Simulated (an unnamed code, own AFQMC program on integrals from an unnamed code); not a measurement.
**GeH₄+ (doublet): quantum Monte Carlo beside coupled cluster at scale of all distances = 2.017, 6-31G**

Aim: compute GeH₄+ (doublet) with auxiliary-field quantum Monte Carlo on the same integrals as coupled cluster, and set the energies side by side.

Computed with the unnamed code, Gaussian basis, and an in-house AFQMC program on its integrals; all values are calculated. Level: 6-31G, frozen cores.

The runs, in order: Full CI; PBE (unrestricted); r2SCAN (unrestricted); CCSD(T) on UHF; Full CI in the symmetry of the determinant; PBE0 (unrestricted); B3LYP (unrestricted); Full CI; Full CI (quartet); wB97M-V (unrestricted); B2PLYP (unrestricted); CCSDT(Q) on UHF; CCSDTQ on UHF; Phaseless AFQMC, CISD trial on UHF; Phaseless AFQMC, single-determinant trial on UHF; CCSD(T) on ROHF; Full CI; CCSDT(Q) on ROHF; CCSDTQ on ROHF; Phaseless AFQMC, CISD trial on ROHF; Phaseless AFQMC, single-determinant trial on ROHF.

8 further runs of the same task are left out: 1 for a known fault of the program, 7 that didn't finish.

### Step 1. What is computed

The geometry derives from a PBE0/def2-TZVP stationary point (not a proven minimum). All distances are scaled together. No spin-orbit coupling is included. The filled d shell of Ge may be among the frozen orbitals whatever the setting's name suggests; the logs give the count.

5 atoms, charge 1, spin multiplicity 2.

Atoms are counted from 1 here; the program's logs count them from 0.

No contacts short enough for the rule that draws bonds.

Coordinates:

```xyz
5

Ge    0.0000    0.0000    0.0000
H     1.1321    2.0854    2.0827
H    -1.1494   -2.0769    2.0818
H    -1.1280    2.0792   -2.0913
H     1.1452   -2.0877   -2.0733
```

### Step 2. Full CI

in.yaml reads:

```yaml
crystal:
  periodic: [false, false, false]
  atoms:
    - {symbol: Ge, position_ang: [0.000000, 0.000000, 0.000000]}
    - {symbol: H, position_ang: [1.132149, 2.085427, 2.082736]}
    - {symbol: H, position_ang: [-1.149413, -2.076884, 2.081816]}
    - {symbol: H, position_ang: [-1.127954, 2.079159, -2.091262]}
    - {symbol: H, position_ang: [1.145219, -2.087702, -2.073290]}
basis:
  gaussian: {orbitals: 6-31G}
total_charge: 1
magnetization: {spin_polarized: false, initial_magnetization: 1}
correlation: {method: fci, electrons: outside_noble_gas}
```

Launch:

```
$ dft run in.yaml --threads 1 --pin off --events-out ev --progress --plain --max-ram 16896MiB --backend cuda --devices 0, --max-vram 18GiB
```

The log of the run (excerpt; [...] marks lines left out):

```text
Functional definition: HF
  name "HF"
  cite "Fock, Z. Phys. 61, 126 (1930) doi:10.1007/BF01340294"
  parent pbe
[...]
608 factors; integrals over basis functions are off by at most 4.4e-8 eV
[...]
mean field -56503.20911687 eV, -2076.4546357943 hartree, gradient 8.5e-6 eV, S^2 0.750000; 13 other end points of the search recorded, 0 dependent functions left out
[...]
determinant -56501.49572940 eV, -2076.3916699662 hartree, with singles and doubles -56509.06137229 eV, -2076.6697022142 hartree
determinant -56501.38031912 eV, -2076.3874287165 hartree, with singles and doubles -56508.65658419 eV, -2076.6548265257 hartree
[...]
determinant -56501.49572940 eV, -2076.3916699662 hartree, with singles and doubles -56511.22445457 eV, -2076.7491940216 hartree
determinant -56501.38031912 eV, -2076.3874287165 hartree, with singles and doubles -56508.59181183 eV, -2076.6524461855 hartree
determinant -56501.31968819 eV, -2076.3852005710 hartree, with singles and doubles -56510.78453468 eV, -2076.7330272638 hartree
unrestricted determinant -56506.26384073 eV, -2076.5668948256 hartree, S^2 3.4320
14 core orbitals not correlated: weight in the atoms' cores, before any rotation towards them, 1.000 or more for the frozen orbitals, at most 0.000 for the correlated occupied ones
reference -56501.49572940 eV, -2076.3916699662 hartree; 4, 3 occupied and 19, 20 virtual orbitals, 608 factors
state -56511.46614367 eV, -2076.7580759324 hartree
Total energy: -56511.46614367 eV, -2076.7580759324 hartree
```

It took 18 s on 1 × NVIDIA H100 80GB HBM3 with 1 thread of AMD EPYC 7R13 (Zen 3), shared host; peak host memory 1.5 GiB.

From the report: 3,921,185 determinants, symmetry A1.

### Step 3. PBE (unrestricted)

Changes to in.yaml since step 2:

```diff
@@ -11,3 +11,4 @@
 total_charge: 1
-magnetization: {spin_polarized: false, initial_magnetization: 1}
-correlation: {method: fci, electrons: outside_noble_gas}
+magnetization: {spin_polarized: true, initial_magnetization: 1}
+hamiltonian: {xc: {name: PBE}}
+output: {orbitals: {seedname: orbitals}}
```

Launch:

```
$ dft run in.yaml --threads 1 --pin off --events-out ev --progress --plain --max-ram 5632MiB --backend cpu
```

The log of the run (excerpt; [...] marks lines left out):

```text
Functional definition: PBE
  name "PBE"
  cite "Perdew, Burke & Ernzerhof, Phys. Rev. Lett. 77, 3865 (1996) doi:10.1103/PhysRevLett.77.3865"
  parent pbe
[...]
390 factors; integrals over basis functions are off by at most 5.3e-4 eV
[...]
mean field -56544.89217810 eV, -2077.9864600408 hartree, gradient 1.1e-6 eV, S^2 2.437090; 15 other end points of the search recorded, 0 dependent functions left out
reference -56544.89222529 eV, -2077.9864617748 hartree; 18, 17 occupied and 19, 20 virtual orbitals, 390 factors
Total energy: -56544.89222529 eV, -2077.9864617748 hartree
```

Wall time 6 s (1 thread of AMD EPYC 7R13 (Zen 3), shared host); peak memory 1.5 GiB.

From the report: ⟨S²⟩ of the determinant 2.437 (pure doublet: 0.75). The determinant is far from a pure spin state, so its energy mixes those of several spin states (harmless only where they are near-degenerate, as at dissociation).

### Step 4. r2SCAN (unrestricted)

Changes to in.yaml since step 3:

```diff
@@ -12,3 +12,2 @@
 magnetization: {spin_polarized: true, initial_magnetization: 1}
-hamiltonian: {xc: {name: PBE}}
-output: {orbitals: {seedname: orbitals}}
+hamiltonian: {xc: {name: r2SCAN}}
```

The command is unchanged.

The log of the run (excerpt; [...] marks lines left out):

```text
Functional definition: r2SCAN
  name "r2SCAN"
  cite "Furness, Kaplan, Ning, Perdew & Sun, J. Phys. Chem. Lett. 11, 8208 (2020) doi:10.1021/acs.jpclett.0c02405"
  cite "Furness, Kaplan, Ning, Perdew & Sun, J. Phys. Chem. Lett. 11, 9248 (2020) doi:10.1021/acs.jpclett.0c03077"
  parent r2scan
[...]
390 factors; integrals over basis functions are off by at most 5.3e-4 eV
[...]
mean field -56552.79502759 eV, -2078.2768844028 hartree, gradient 6.9e-6 eV, S^2 2.448779; 15 other end points of the search recorded, 0 dependent functions left out
reference -56552.79504183 eV, -2078.2768849260 hartree; 18, 17 occupied and 19, 20 virtual orbitals, 390 factors
Total energy: -56552.79504183 eV, -2078.2768849260 hartree
```

Wall time 12 s (1 thread of AMD EPYC 7R13 (Zen 3), shared host); peak memory 1.5 GiB.

From the report: ⟨S²⟩ of the determinant 2.449 (pure doublet: 0.75). The determinant is far from a pure spin state, so its energy mixes those of several spin states (harmless only where they are near-degenerate, as at dissociation).

### Step 5. CCSD(T) on UHF

Changes to in.yaml since step 4:

```diff
@@ -12,2 +12,2 @@
 magnetization: {spin_polarized: true, initial_magnetization: 1}
-hamiltonian: {xc: {name: r2SCAN}}
+correlation: {method: ccsd_t, electrons: outside_noble_gas, hamiltonian_folder: ham}
```

Launch:

```
$ dft run in.yaml --threads 1 --pin off --events-out ev --progress --plain --max-ram 16896MiB --backend cuda --devices 0, --max-vram 18GiB
```

The log of the run (excerpt; [...] marks lines left out):

```text
Functional definition: HF
  name "HF"
  cite "Fock, Z. Phys. 61, 126 (1930) doi:10.1007/BF01340294"
  parent pbe
[...]
390 factors; integrals over basis functions are off by at most 5.3e-4 eV
[...]
mean field -56510.40250872 eV, -2076.7189880689 hartree, gradient 8.5e-7 eV, S^2 2.662658; 20 other end points of the search recorded, 0 dependent functions left out
[...]
reference -56510.40250872 eV, -2076.7189880689 hartree; 4, 3 occupied and 19, 20 virtual orbitals, 390 factors
second order -0.54168214 eV of doubles, -0.00000000 eV of singles
cycle   1  -0.97076942 eV  change   -3.1e-7 eV  update   7.4e-6
[...]
cycle   7  -0.97080890 eV  change   -5.6e-6 eV  update   4.1e-6
perturbative correction -0.03020030 eV, -0.0011098406 hartree
Total energy: -56511.40351793 eV, -2076.7557744787 hartree
```

Run time: 20 s. Hardware: 1 × NVIDIA H100 80GB HBM3 with 1 thread of AMD EPYC 7R13 (Zen 3), shared host; peak host memory 1.5 GiB.

From the report: ⟨S²⟩ of the determinant 2.663 (pure doublet: 0.75); correlation -1.0010 eV; T1 0.048; largest double amplitude 0.30. The determinant is far from a pure spin state, so its energy mixes those of several spin states (harmless only where they are near-degenerate, as at dissociation).

This run also writes the integrals to the folder ham.

### Step 6. Full CI in the symmetry of the determinant

Changes to in.yaml since step 5:

```diff
@@ -9,5 +9,5 @@
 basis:
-  gaussian: {orbitals: 6-31G}
+  gaussian: {orbitals: 6-31G, occupation: {up: {"A1": 9, "A2": 1, "B1": 4, "B2": 4}, down: {"A1": 9, "A2": 1, "B1": 4, "B2": 3}}}
 total_charge: 1
-magnetization: {spin_polarized: true, initial_magnetization: 1}
-correlation: {method: ccsd_t, electrons: outside_noble_gas, hamiltonian_folder: ham}
+magnetization: {spin_polarized: false, initial_magnetization: 1}
+correlation: {method: fci, electrons: outside_noble_gas}
```

The command is unchanged.

The log of the run (excerpt; [...] marks lines left out):

```text
Functional definition: HF
  name "HF"
  cite "Fock, Z. Phys. 61, 126 (1930) doi:10.1007/BF01340294"
  parent pbe
[...]
the irreps are read with x along [0.004, 0.706, -0.709], y along [-0.002, 0.709, 0.706] and z along [1.000, -0.001, 0.004] of the geometry given
608 factors; integrals over basis functions are off by at most 4.4e-8 eV
[...]
mean field -56501.31968819 eV, -2076.3852005710 hartree, gradient 1.6e-6 eV, S^2 0.750000; 0 other end points of the search recorded, 0 dependent functions left out
[...]
unrestricted determinant -56506.26384073 eV, -2076.5668948256 hartree, S^2 3.4320
14 core orbitals not correlated: weight in the atoms' cores, before any rotation towards them, 1.000 or more for the frozen orbitals, at most 0.000 for the correlated occupied ones
reference -56501.31968819 eV, -2076.3852005710 hartree; 4, 3 occupied and 19, 20 virtual orbitals, 608 factors
state -56511.44242699 eV, -2076.7572043604 hartree
Total energy: -56511.44242699 eV, -2076.7572043604 hartree
```

Run time: 2.8 s. Hardware: 1 × NVIDIA H100 80GB HBM3 with 1 thread of AMD EPYC 7R13 (Zen 3), shared host; peak host memory 1.5 GiB.

From the report: 3,920,660 determinants, symmetry B2.

### Step 7. PBE0 (unrestricted)

in.yaml reads:

```yaml
crystal:
  periodic: [false, false, false]
  atoms:
    - {symbol: Ge, position_ang: [0.000000, 0.000000, 0.000000]}
    - {symbol: H, position_ang: [1.132149, 2.085427, 2.082736]}
    - {symbol: H, position_ang: [-1.149413, -2.076884, 2.081816]}
    - {symbol: H, position_ang: [-1.127954, 2.079159, -2.091262]}
    - {symbol: H, position_ang: [1.145219, -2.087702, -2.073290]}
basis:
  gaussian: {orbitals: 6-31G}
total_charge: 1
magnetization: {spin_polarized: true, initial_magnetization: 1}
hamiltonian: {xc: {name: PBE0}}
output: {orbitals: {seedname: orbitals}}
```

Launch:

```
$ dft run in.yaml --threads 1 --pin off --events-out ev --progress --plain --max-ram 5632MiB --backend cpu
```

The log of the run (excerpt; [...] marks lines left out):

```text
Functional definition: PBE0
  name "PBE0"
  cite "Adamo & Barone, J. Chem. Phys. 110, 6158 (1999) doi:10.1063/1.478522"
  cite "Perdew, Burke & Ernzerhof, Phys. Rev. Lett. 77, 3865 (1996) doi:10.1103/PhysRevLett.77.3865"
  parent pbe
[...]
390 factors; integrals over basis functions are off by at most 5.3e-4 eV
[...]
mean field -56546.43341279 eV, -2078.0430993710 hartree, gradient 7.4e-7 eV, S^2 2.540034; 14 other end points of the search recorded, 0 dependent functions left out
reference -56546.43344862 eV, -2078.0431006876 hartree; 18, 17 occupied and 19, 20 virtual orbitals, 390 factors
Total energy: -56546.43344862 eV, -2078.0431006876 hartree
```

Run time: 7 s. Hardware: 1 thread of AMD EPYC 7R13 (Zen 3), shared host; peak memory 1.5 GiB.

From the report: ⟨S²⟩ of the determinant 2.540 (pure doublet: 0.75). The determinant is far from a pure spin state, so its energy mixes those of several spin states (harmless only where they are near-degenerate, as at dissociation).

### Step 8. B3LYP (unrestricted)

Changes to in.yaml since step 7:

```diff
@@ -12,3 +12,2 @@
 magnetization: {spin_polarized: true, initial_magnetization: 1}
-hamiltonian: {xc: {name: PBE0}}
-output: {orbitals: {seedname: orbitals}}
+hamiltonian: {xc: {name: B3LYP}}
```

Launched as before.

The log of the run (excerpt; [...] marks lines left out):

```text
Functional definition: B3LYP
  name "B3LYP"
  cite "Stephens, Devlin, Chabalowski & Frisch, J. Phys. Chem. 98, 11623 (1994) doi:10.1021/j100096a001"
  cite "Becke, Phys. Rev. A 38, 3098 (1988) doi:10.1103/PhysRevA.38.3098"
  cite "Lee, Yang & Parr, Phys. Rev. B 37, 785 (1988) doi:10.1103/PhysRevB.37.785"
  cite "Vosko, Wilk & Nusair, Can. J. Phys. 58, 1200 (1980) doi:10.1139/p80-159"
[...]
390 factors; integrals over basis functions are off by at most 5.3e-4 eV
[...]
mean field -56555.09096917 eV, -2078.3612586996 hartree, gradient 6.7e-6 eV, S^2 2.448794; 18 other end points of the search recorded, 0 dependent functions left out
reference -56555.09126278 eV, -2078.3612694895 hartree; 18, 17 occupied and 19, 20 virtual orbitals, 390 factors
Total energy: -56555.09126278 eV, -2078.3612694895 hartree
```

Wall time 9.5 s (1 thread of AMD EPYC 7R13 (Zen 3), shared host); peak memory 1.5 GiB.

From the report: ⟨S²⟩ of the determinant 2.449 (pure doublet: 0.75). The determinant is far from a pure spin state, so its energy mixes those of several spin states (harmless only where they are near-degenerate, as at dissociation).

### Step 9. Full CI

in.yaml reads:

```yaml
hamiltonian:
  integrals:
    folder: ../ham
correlation: {method: fci}
```

Launch:

```
$ dft run in.yaml --threads 1 --pin off --events-out ev --progress --plain --max-ram 16896MiB --backend cuda --devices 0, --max-vram 18GiB
```

The log of the run:

```text
Functional definition: HF
  name "HF"
  cite "Fock, Z. Phys. 61, 126 (1930) doi:10.1007/BF01340294"
  parent pbe
  exchange = exact_x
  correlation = 0
reference -56510.40250872 eV, -2076.7189880689 hartree; 4, 3 occupied and 19, 20 virtual orbitals, 390 factors
state -56511.46441834 eV, -2076.7580125278 hartree
Total energy: -56511.46441834 eV, -2076.7580125278 hartree
```

It took 27 s on 1 × NVIDIA H100 80GB HBM3 with 1 thread of AMD EPYC 7R13 (Zen 3), shared host; peak host memory 1.5 GiB.

From the report: 15,682,205 determinants.

### Step 10. Full CI (quartet)

in.yaml reads:

```yaml
crystal:
  periodic: [false, false, false]
  atoms:
    - {symbol: Ge, position_ang: [0.000000, 0.000000, 0.000000]}
    - {symbol: H, position_ang: [1.132149, 2.085427, 2.082736]}
    - {symbol: H, position_ang: [-1.149413, -2.076884, 2.081816]}
    - {symbol: H, position_ang: [-1.127954, 2.079159, -2.091262]}
    - {symbol: H, position_ang: [1.145219, -2.087702, -2.073290]}
basis:
  gaussian: {orbitals: 6-31G}
total_charge: 1
magnetization: {spin_polarized: false, initial_magnetization: 3}
correlation: {method: fci, electrons: outside_noble_gas}
```

The command is unchanged.

The log of the run (excerpt; [...] marks lines left out):

```text
Functional definition: HF
  name "HF"
  cite "Fock, Z. Phys. 61, 126 (1930) doi:10.1007/BF01340294"
  parent pbe
[...]
608 factors; integrals over basis functions are off by at most 4.4e-8 eV
[...]
mean field -56508.00113499 eV, -2076.6307392118 hartree, gradient 1.8e-6 eV, S^2 3.750000; 3 other end points of the search recorded, 0 dependent functions left out
unrestricted determinant -56510.37424623 eV, -2076.7179494416 hartree, S^2 4.6619
14 core orbitals not correlated: weight in the atoms' cores, before any rotation towards them, 1.000 or more for the frozen orbitals, at most 0.000 for the correlated occupied ones
reference -56506.75032530 eV, -2076.5847728039 hartree; 5, 2 occupied and 18, 21 virtual orbitals, 608 factors
state -56511.41808236 eV, -2076.7563097118 hartree
Total energy: -56511.41808236 eV, -2076.7563097118 hartree
```

It took 28 s on 1 × NVIDIA H100 80GB HBM3 with 1 thread of AMD EPYC 7R13 (Zen 3), shared host; peak host memory 1.5 GiB.

From the report: 2,128,518 determinants, symmetry B2.

### Step 11. wB97M-V (unrestricted)

Changes to in.yaml since step 10:

```diff
@@ -11,3 +11,4 @@
 total_charge: 1
-magnetization: {spin_polarized: false, initial_magnetization: 3}
-correlation: {method: fci, electrons: outside_noble_gas}
+magnetization: {spin_polarized: true, initial_magnetization: 1}
+hamiltonian: {xc: {name: wB97M-V}}
+output: {orbitals: {seedname: orbitals}}
```

Launch:

```
$ dft run in.yaml --threads 1 --pin off --events-out ev --progress --plain --max-ram 5632MiB --backend cpu
```

The log of the run (excerpt; [...] marks lines left out):

```text
Functional definition: wB97M-V
  name "wB97M-V"
  cite "Mardirossian & Head-Gordon, J. Chem. Phys. 144, 214110 (2016) doi:10.1063/1.4952647"
  cite "Becke, J. Chem. Phys. 107, 8554 (1997) doi:10.1063/1.475007"
  cite "Vydrov & Van Voorhis, J. Chem. Phys. 133, 244103 (2010) doi:10.1063/1.3521275"
  # Of w^i u^j: cxij and so on, Table III.
[...]
  gx(w, u) = 1 - cx + cx01*u + cx10*w
[...]
390 factors; integrals over basis functions are off by at most 5.3e-4 eV
114 factors; integrals over basis functions are off by at most 4.8e-5 eV
[...]
mean field -56549.77660464 eV, -2078.1659594053 hartree, gradient 1.7e-6 eV, S^2 2.550249; 17 other end points of the search recorded, 0 dependent functions left out
reference -56549.77664612 eV, -2078.1659609295 hartree; 18, 17 occupied and 19, 20 virtual orbitals, 390 factors
Total energy: -56549.77664612 eV, -2078.1659609295 hartree
```

Wall time 51 s (1 thread of AMD EPYC 7R13 (Zen 3), shared host); peak memory 1.5 GiB.

From the report: ⟨S²⟩ of the determinant 2.550 (pure doublet: 0.75). The determinant is far from a pure spin state, so its energy mixes those of several spin states (harmless only where they are near-degenerate, as at dissociation).

### Step 12. B2PLYP (unrestricted)

Changes to in.yaml since step 11:

```diff
@@ -12,3 +12,3 @@
 magnetization: {spin_polarized: true, initial_magnetization: 1}
-hamiltonian: {xc: {name: wB97M-V}}
-output: {orbitals: {seedname: orbitals}}
+hamiltonian: {xc: {name: B2PLYP}}
+correlation: {electrons: outside_noble_gas}
```

Same command.

The log of the run (excerpt; [...] marks lines left out):

```text
Functional definition: B2PLYP
  name "B2PLYP"
  cite "Grimme, J. Chem. Phys. 124, 034108 (2006) doi:10.1063/1.2148954"
  cite "Becke, Phys. Rev. A 38, 3098 (1988) doi:10.1103/PhysRevA.38.3098"
  cite "Lee, Yang & Parr, Phys. Rev. B 37, 785 (1988) doi:10.1103/PhysRevB.37.785"
[...]
390 factors; integrals over basis functions are off by at most 5.3e-4 eV
[...]
mean field -56541.94303554 eV, -2077.8780810508 hartree, gradient 3.7e-7 eV, S^2 2.587696; 16 other end points of the search recorded, 0 dependent functions left out
14 core orbitals not correlated: weight in the atoms' cores, before any rotation towards them, 1.000 or more for the frozen orbitals, at most 0.000 for the correlated occupied ones
reference -56541.94322453 eV, -2077.8780879958 hartree; 4, 3 occupied and 19, 20 virtual orbitals, 390 factors
second order -0.73365491 eV of doubles, -0.00000000 eV of singles
Total energy: -56542.14131136 eV, -2077.8853675524 hartree
```

Wall time 9 s (1 thread of AMD EPYC 7R13 (Zen 3), shared host); peak memory 1.5 GiB.

From the report: ⟨S²⟩ of the determinant 2.588 (pure doublet: 0.75). The determinant is far from a pure spin state, so its energy mixes those of several spin states (harmless only where they are near-degenerate, as at dissociation).

### Step 13. CCSDT(Q) on UHF

Changes to in.yaml since step 12:

```diff
@@ -12,3 +12,2 @@
 magnetization: {spin_polarized: true, initial_magnetization: 1}
-hamiltonian: {xc: {name: B2PLYP}}
-correlation: {electrons: outside_noble_gas}
+correlation: {method: ccsdt_q, electrons: outside_noble_gas}
```

Launch:

```
$ dft run in.yaml --threads 1 --pin off --events-out ev --progress --plain --max-ram 16896MiB --backend cuda --devices 0, --max-vram 18GiB
```

The log of the run (excerpt; [...] marks lines left out):

```text
Functional definition: HF
  name "HF"
  cite "Fock, Z. Phys. 61, 126 (1930) doi:10.1007/BF01340294"
  parent pbe
[...]
608 factors; integrals over basis functions are off by at most 4.4e-8 eV
[...]
mean field -56510.40269183 eV, -2076.7189947981 hartree, gradient 6.7e-6 eV, S^2 2.662663; 20 other end points of the search recorded, 0 dependent functions left out
[...]
reference -56510.40269183 eV, -2076.7189947981 hartree; 4, 3 occupied and 19, 20 virtual orbitals, 608 factors
second order -0.54175048 eV of doubles, -0.00000000 eV of singles
cycle   1  -0.72584619 eV  change   -1.8e-1 eV  update   4.6e-2
[...]
cycle  14  -1.02916069 eV  change   -4.1e-7 eV  update   3.0e-7
perturbative correction -0.00234728 eV, -0.0000862608 hartree
Total energy: -56511.43419980 eV, -2076.7569020169 hartree
```

It took 73 s on 1 × NVIDIA H100 80GB HBM3 with 1 thread of AMD EPYC 7R13 (Zen 3), shared host; peak host memory 1.5 GiB.

From the report: ⟨S²⟩ of the determinant 2.663 (pure doublet: 0.75); correlation -1.0315 eV; T1 0.067; largest double amplitude 0.37. The determinant is far from a pure spin state, so its energy mixes those of several spin states (harmless only where they are near-degenerate, as at dissociation).

(Part 1 of 3 ends here.)
